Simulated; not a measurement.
# CuO+ (quintet): one geometry, many settings

Aim: run CuO+ (quintet) at one geometry under a spread of methods and options, and see what each costs and gives.

The runs use an electronic-structure code, Gaussian basis; the settings change from run to run.

13 further runs of the same task are left out: 2 for a known fault of the program, 4 that didn't finish, 7 set aside as unsound or not needed.

### Step 1. The system

The geometry is a PBE0/def2-TZVP stationary point (not a proven minimum) of the parent state, kept for this charge and spin.

2 atoms, charge 1, spin multiplicity 5.

Atoms are counted from 1 here; the program's logs count them from 0.

Bond lengths: Cu1–O2 1.812 Å.

### Step 2. HF/STO-3G

in.yaml

```yaml
crystal:
  periodic: [false, false, false]
  atoms:
    - {symbol: Cu, position_ang: [0.000000, 0.000000, 0.000000]}
    - {symbol: O, position_ang: [0.000000, 0.000000, 1.811600]}
basis:
  gaussian: {orbitals: STO-3G}
total_charge: 1
magnetization: {spin_polarized: true, initial_magnetization: 4}
hamiltonian: {xc: hf}
output: {orbitals: {seedname: orbitals}}
```

Run with:

```bash
$ dft run in.yaml --threads 1 --pin off --events-out ev --progress --plain --max-ram 2393MiB
```

Output:

```text
Functional definition: HF
  name "HF"
  cite "Fock, Z. Phys. 61, 126 (1930) doi:10.1007/BF01340294"
  parent pbe
  exchange = exact_x
  correlation = 0
221 factors; integrals over basis functions are off by at most 7.0e-4 eV
mean field evaluation 1: about -46008.3788 eV, gradient 5.8e1 eV
mean field evaluation 2: about -46008.7709 eV, gradient 5.8e1 eV
mean field evaluation 4: about -46028.5410 eV, gradient 5.7e1 eV
mean field evaluation 8: about -46066.7039 eV, gradient 3.8e1 eV
mean field evaluation 16: about -46098.2516 eV, gradient 2.0e-1 eV
mean field evaluation 32: about -46098.3200 eV, gradient 3.6e-2 eV
mean field evaluation 64: about -46098.3201 eV, gradient 1.3e-4 eV
mean field evaluation 96: about -46097.9196 eV, gradient 3.7e-1 eV
mean field evaluation 128: about -46098.3181 eV, gradient 3.5e-2 eV
mean field evaluation 160: about -46098.2871 eV, gradient 4.7e-1 eV
mean field evaluation 192: about -46098.2803 eV, gradient 3.1e-1 eV
mean field evaluation 224: about -46097.6465 eV, gradient 2.6e0 eV
mean field evaluation 256: about -46096.6020 eV, gradient 1.0e1 eV
mean field evaluation 288: about -46098.3172 eV, gradient 4.7e-2 eV
mean field evaluation 320: about -46089.8766 eV, gradient 2.6e1 eV
mean field evaluation 352: about -46092.1250 eV, gradient 5.6e0 eV
mean field evaluation 384: about -46097.2770 eV, gradient 1.2e0 eV
mean field evaluation 416: about -46091.0318 eV, gradient 2.5e1 eV
mean field evaluation 448: about -46094.7724 eV, gradient 8.3e-1 eV
mean field evaluation 480: about -46096.3800 eV, gradient 1.3e-1 eV
mean field evaluation 512: about -46098.2587 eV, gradient 3.4e-3 eV
mean field evaluation 544: about -46080.2711 eV, gradient 3.4e1 eV
mean field evaluation 576: about -46090.5980 eV, gradient 1.2e1 eV
mean field -46098.32006889 eV, -1694.0820159682 hartree, gradient 2.7e-6 eV, S^2 6.080522; 11 other end points of the search recorded, 0 dependent functions left out
reference -46098.32006889 eV, -1694.0820159682 hartree; 20, 16 occupied and 3, 7 virtual orbitals, 221 factors
Total energy: -46098.32006889 eV, -1694.0820159682 hartree
```

Wall time 3.3 s (1 thread of Arm Neoverse N1, shared host).

From the report: ⟨S²⟩ of the determinant 6.081 (pure quintet: 6.00).

### Step 3. NEVPT2(8,6)/def2-SVP

in.yaml

```yaml
crystal:
  periodic: [false, false, false]
  atoms:
    - {symbol: Cu, position_ang: [0.000000, 0.000000, 0.000000]}
    - {symbol: O, position_ang: [0.000000, 0.000000, 1.811600]}
basis:
  gaussian: {orbitals: def2-SVP, fitting: {mean_field: def2-universal-jkfit}}
total_charge: 1
magnetization: {spin_polarized: false, initial_magnetization: 4}
correlation: {method: sc_nevpt2, electrons: outside_noble_gas, active_space: {window: {electrons: 8, orbitals: 6}}}
```

Launched as before.

Output:

```text
Functional definition: HF
  name "HF"
  cite "Fock, Z. Phys. 61, 126 (1930) doi:10.1007/BF01340294"
  parent pbe
  exchange = exact_x
  correlation = 0
341 factors; integrals over basis functions are off by at most 9.7e-2 eV
mean field evaluation 1: about -46596.0081 eV, gradient 8.7e1 eV
mean field evaluation 2: about -46466.7601 eV, gradient 2.6e2 eV
mean field evaluation 4: about -46611.0453 eV, gradient 2.0e1 eV
mean field evaluation 8: about -46615.4179 eV, gradient 1.4e1 eV
mean field evaluation 16: about -46615.8592 eV, gradient 3.0e-6 eV
mean field evaluation 32: about -46615.3264 eV, gradient 1.1e0 eV
mean field evaluation 64: about -46615.3274 eV, gradient 2.8e-3 eV
mean field evaluation 96: about -46615.2690 eV, gradient 3.2e-2 eV
mean field evaluation 128: about -46615.3274 eV, gradient 1.1e-6 eV
mean field -46615.85919408 eV, -1713.1012280183 hartree, gradient 3.0e-6 eV, S^2 6.000000; 15 other end points of the search recorded, 0 dependent functions left out
reference -46615.85919408 eV, -1713.1012280183 hartree; 20, 16 occupied and 25, 29 virtual orbitals, 341 factors
state -46615.91089365 eV, -1713.1031279425 hartree
state -46615.91089365 eV, -1713.1031279425 hartree; corrected -46623.96582242 eV, -1713.3991411150 hartree
Total energy: -46623.96582242 eV, -1713.3991411150 hartree
```

Run time: 8.5 s. Hardware: 1 thread of Arm Neoverse N1, shared host.

From the report: 9 determinants; active occupations 1.97, 1.97, 1.03, 1.03, 1.00, 1.00.

### Step 4. CCSD(T) on ROHF/def2-SVP

in.yaml

```yaml
crystal:
  periodic: [false, false, false]
  atoms:
    - {symbol: Cu, position_ang: [0.000000, 0.000000, 0.000000]}
    - {symbol: O, position_ang: [0.000000, 0.000000, 1.811600]}
basis:
  gaussian: {orbitals: def2-SVP}
total_charge: 1
magnetization: {spin_polarized: false, initial_magnetization: 4}
correlation: {method: ccsd_t, electrons: all}
output: {forces: true}
```

Same command.

Output:

```text
Functional definition: HF
  name "HF"
  cite "Fock, Z. Phys. 61, 126 (1930) doi:10.1007/BF01340294"
  parent pbe
  exchange = exact_x
  correlation = 0
474 factors; integrals over basis functions are off by at most 7.9e-4 eV
mean field evaluation 1: about -46595.9851 eV, gradient 8.7e1 eV
mean field evaluation 2: about -46596.1009 eV, gradient 8.7e1 eV
mean field evaluation 4: about -46608.0340 eV, gradient 3.4e1 eV
mean field evaluation 8: about -46614.3777 eV, gradient 1.3e1 eV
mean field evaluation 16: about -46615.8620 eV, gradient 3.1e-1 eV
mean field evaluation 32: about -46605.4201 eV, gradient 1.6e1 eV
mean field evaluation 64: about -46615.2709 eV, gradient 2.4e-1 eV
mean field evaluation 96: about -46615.8477 eV, gradient 4.7e-1 eV
mean field evaluation 128: about -46615.7170 eV, gradient 7.2e-1 eV
mean field evaluation 160: about -46615.2724 eV, gradient 3.0e-3 eV
mean field evaluation 192: about -46615.2415 eV, gradient 1.5e0 eV
mean field evaluation 224: about -46609.8180 eV, gradient 1.3e0 eV
mean field evaluation 256: about -46614.5818 eV, gradient 8.0e-1 eV
mean field evaluation 288: about -46615.2722 eV, gradient 1.7e-1 eV
mean field evaluation 320: about -46614.5770 eV, gradient 3.7e-2 eV
mean field evaluation 352: about -46614.5320 eV, gradient 3.5e0 eV
mean field evaluation 384: about -46614.4470 eV, gradient 5.4e-3 eV
mean field evaluation 416: about -46615.3306 eV, gradient 1.3e-1 eV
mean field evaluation 448: about -46615.2724 eV, gradient 1.1e-2 eV
mean field evaluation 480: about -46614.5793 eV, gradient 7.7e-2 eV
mean field evaluation 512: about -46614.5759 eV, gradient 4.0e-3 eV
mean field evaluation 544: about -46614.4470 eV, gradient 6.8e-2 eV
mean field evaluation 576: about -46614.6810 eV, gradient 5.4e-4 eV
mean field evaluation 608: about -46614.5470 eV, gradient 1.9e0 eV
mean field evaluation 640: about -46614.5511 eV, gradient 1.5e-1 eV
mean field evaluation 672: about -46614.5788 eV, gradient 2.9e-1 eV
mean field evaluation 704: about -46610.6354 eV, gradient 6.7e-1 eV
mean field evaluation 736: about -46610.5949 eV, gradient 2.4e0 eV
mean field evaluation 768: about -46609.3383 eV, gradient 1.7e1 eV
mean field evaluation 800: about -46609.8296 eV, gradient 6.3e-2 eV
mean field evaluation 832: about -46615.3306 eV, gradient 3.5e-1 eV
mean field evaluation 864: about -46614.5824 eV, gradient 2.1e-4 eV
mean field evaluation 896: about -46614.6808 eV, gradient 1.2e-1 eV
mean field evaluation 928: about -46614.5526 eV, gradient 3.9e-2 eV
mean field evaluation 960: about -46614.5824 eV, gradient 1.9e-1 eV
mean field evaluation 992: about -46614.5399 eV, gradient 1.2e0 eV
mean field evaluation 1024: about -46614.6810 eV, gradient 8.4e-4 eV
mean field -46615.86256901 eV, -1713.1013520445 hartree, gradient 1.8e-6 eV, S^2 6.000000; 20 other end points of the search recorded, 0 dependent functions left out
mean field evaluation 1056: about -46615.9439 eV, gradient 7.0e-1 eV
mean field evaluation 1088: about -46615.4400 eV, gradient 6.0e0 eV
mean field evaluation 1120: about -46615.5008 eV, gradient 1.3e0 eV
mean field evaluation 1152: about -46616.1049 eV, gradient 2.1e-1 eV
mean field evaluation 1184: about -46613.2471 eV, gradient 2.5e1 eV
mean field evaluation 1216: about -46614.7150 eV, gradient 1.4e0 eV
mean field evaluation 1248: about -46614.7871 eV, gradient 1.7e-1 eV
determinant -46615.86256901 eV, -1713.1013520445 hartree, with singles and doubles -46626.58676436 eV, -1713.4954589545 hartree
determinant -46615.33076759 eV, -1713.0818087030 hartree, with singles and doubles -46625.94209022 eV, -1713.4717676168 hartree
determinant -46615.27236525 eV, -1713.0796624564 hartree, with singles and doubles -46625.80953794 eV, -1713.4668964105 hartree
determinant -46614.68101682 eV, -1713.0579308025 hartree, with singles and doubles -46625.34570319 eV, -1713.4498507978 hartree
determinant -46614.58242940 eV, -1713.0543077816 hartree, with singles and doubles -46625.11026548 eV, -1713.4411986214 hartree
determinant -46614.57587012 eV, -1713.0540667326 hartree, with singles and doubles -46625.11560966 eV, -1713.4413950164 hartree
determinant -46614.44703992 eV, -1713.0493323099 hartree, with singles and doubles -46624.91691519 eV, -1713.4340931296 hartree
reference -46615.86256901 eV, -1713.1013520445 hartree; 20, 16 occupied and 25, 29 virtual orbitals, 474 factors
second order -10.26246772 eV of doubles, -0.17865418 eV of singles
cycle   1  -10.72505101 eV  change   -8.6e-4 eV  update   6.9e-3
cycle   2  -10.73959953 eV  change   -1.5e-2 eV  update   6.0e-3
cycle   3  -10.74381899 eV  change   -4.2e-3 eV  update   4.5e-3
cycle   4  -10.75820851 eV  change   -1.4e-2 eV  update   2.5e-3
cycle   5  -10.76286352 eV  change   -4.7e-3 eV  update   1.1e-3
cycle   6  -10.76484558 eV  change   -2.0e-3 eV  update   4.4e-4
cycle   7  -10.76493191 eV  change   -8.6e-5 eV  update   2.1e-4
cycle   8  -10.76494918 eV  change   -1.7e-5 eV  update   7.4e-5
cycle   9  -10.76496545 eV  change   -1.6e-5 eV  update   3.3e-5
cycle  10  -10.76498461 eV  change   -1.9e-5 eV  update   1.4e-5
cycle  11  -10.76499611 eV  change   -1.1e-5 eV  update   8.4e-6
cycle  12  -10.76498992 eV  change    6.2e-6 eV  update   5.5e-6
cycle  13  -10.76498766 eV  change    2.3e-6 eV  update   2.3e-6
cycle  14  -10.76498650 eV  change    1.2e-6 eV  update   9.4e-7
cycle  15  -10.76498683 eV  change   -3.4e-7 eV  update   4.9e-7
cycle  16  -10.76498741 eV  change   -5.8e-7 eV  update   3.1e-7
cycle  17  -10.76498759 eV  change   -1.8e-7 eV  update   1.8e-7
perturbative correction -0.34455263 eV, -0.0126620755 hartree
the calculation of the forces begins
Total energy: -46626.97210923 eV, -1713.5096201173 hartree
Atom 0 at     0.000000     0.000000     0.000000 Å, force     0.000000     0.000000    -3.178509 eV/Å
Atom 1 at     0.000000     0.000000     1.811600 Å, force    -0.000000    -0.000000     3.178509 eV/Å
Dipole moment:     0.000000    -0.000000     0.250394 e Å
```

It took 86 s on 1 thread of Arm Neoverse N1, shared host; peak memory 0.26 GiB.

From the report: correlation -11.1095 eV; T1 0.022; largest double amplitude 0.08.

### Step 5. All runs side by side

| level | correlated | functions | energy (eV) | time |
| --- | --- | --- | --- | --- |
| HF/STO-3G |  | 23 | -46098.3201 | 3.3 s |
| NEVPT2(8,6)/def2-SVP | outside noble gas | 45 | -46623.9658 | 8.5 s |
| CCSD(T) on ROHF/def2-SVP | all | 45 | -46626.9721 | 86 s |

### Step 6. Summary of results

| quantity | value |
| --- | --- |
| runs | 3 |
| quickest | HF/STO-3G, 3.3 s |
| slowest | CCSD(T) on ROHF/def2-SVP, 86 s |

**Reading.** Total energies in different bases, with other cores or another treatment of relativity can't be set against each other. CCSD(T) on ROHF/def2-SVP took 26 times as long as HF/STO-3G; the jobs differ in more than the method.
